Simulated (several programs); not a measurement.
**Many methods on one cell: HgI2 (Cmc2_1)**

A 6-atom cell of HgI2 started from a crystallographic database, relaxed with r2SCAN+rVV10 in the unnamed code, was computed with several methods. It is orthorhombic, Cmc2_1 (No. 36); a = 4.594 Å, b = 7.444 Å, c = 13.772 Å in the conventional setting, 39.24 Å³ an atom. Around Hg lie 2 I at 2.66 Å; around I lie 1 Hg at 2.66 Å. The values are computed, spin-unpolarised, and not measurements.

```cif
data_structure
_symmetry_space_group_name_H-M 'Cmc2_1'
_symmetry_Int_Tables_number 36
_cell_length_a 4.5937
_cell_length_b 7.4436
_cell_length_c 13.7723
_cell_angle_alpha 90.000
_cell_angle_beta 90.000
_cell_angle_gamma 90.000
_cell_volume 470.93
loop_
_atom_site_label
_atom_site_type_symbol
_atom_site_symmetry_multiplicity
_atom_site_Wyckoff_symbol
_atom_site_fract_x
_atom_site_fract_y
_atom_site_fract_z
_atom_site_occupancy
Hg1 Hg 4 a 0.50000 0.84714 0.00399 1
I1 I 4 a 0.50000 0.58844 0.13747 1
I2 I 4 a 0.50000 0.10504 0.87034 1
```

Gaps and times are for a single point on this cell; volume and bulk modulus come from each method's own relaxation or energy curve at fixed shape, which is too stiff where a cell has free coordinates or axes. Times are rough, from shared hosts (Arm Neoverse V2), and each method has its own mesh and cell size. A double dagger marks a value from a curve with shape and coordinates held. PM6 (MOPAC), PM7 (MOPAC), GFN1-xTB (tblite), GFN2-xTB (tblite) treat a cluster of cells at its zone centre, which samples few k points: where these miss a band edge, the gap comes out too large for that reason alone. Gaps from k meshes are read at a limited set of points (mesh, symmetry points, PBE's band edges), so each method's own least gap may be somewhat smaller. xTB and the PM methods were fitted mostly to molecules, and can miss a solid's gap by electronvolts. Minimal bases can be far off for gaps. Curves at held shape can't give the bulk modulus of a layered or molecular crystal, so none is listed. GLLB-SC's gap includes the derivative discontinuity. G0W0 is at finite bands, cutoff and mesh. d marks a direct gap, i an indirect one (no mark: not told apart), a dash a value that wasn't computed or didn't pass its checks.

```csv
method,kind,gap (eV),own volume (Å³/atom),bulk modulus (GPa),atoms computed,processor time
PBE-D3(BJ),semilocal,–,38.66,–,6,–
r2SCAN+rVV10,semilocal,–,39.24,–,6,–
PBE-D4,semilocal,–,38.37,–,6,–
GFN1-xTB (tblite),tight binding,4.05,39.64‡,–,cluster,–
GFN2-xTB (tblite),tight binding,2.29,–,–,cluster,–
PM6 (MOPAC),semi-empirical,6.78,–,–,cluster,–
PM7 (MOPAC),semi-empirical,7.63,41.53‡,–,cluster,–
"light PBE (260 eV, its own mesh)",light plane-wave,1.78 i,–,–,6,5.8 s
PBE+SOC,semilocal,1.60 i,–,–,6,–
PBE/SZV (CP2K),small basis,2.52 i,–,–,6,–
PBE/DZVP (CP2K),small basis,1.97 i,42.62‡,–,6,–
PBE,semilocal,1.82 i,–,–,6,–
LDA,semilocal,1.69 i,–,–,6,–
G0W0@PBE (120 eV screening cutoff),many-body,3.00,–,–,6,–
HSE06,hybrid,2.72 i,–,–,6,–
r2SCAN,semilocal,2.10 i,–,–,6,–
PBE0,hybrid,3.41 i,–,–,6,–
r2SCAN0,hybrid,3.58 i,–,–,6,–
GLLB-SC (GPAW),model potential,2.96,–,–,6,–
DDH-PBE0,hybrid,2.96 i,–,–,6,–
```

Against HSE06 (2.72 eV) the nearest gap at the points sampled is that of PBE/SZV (CP2K) (-0.20 eV) and the farthest that of PM7 (MOPAC) (+4.92 eV). HSE06 is only a yardstick of convenience, and nearness to it can be luck.

Only the rows marked +SOC include spin-orbit coupling.
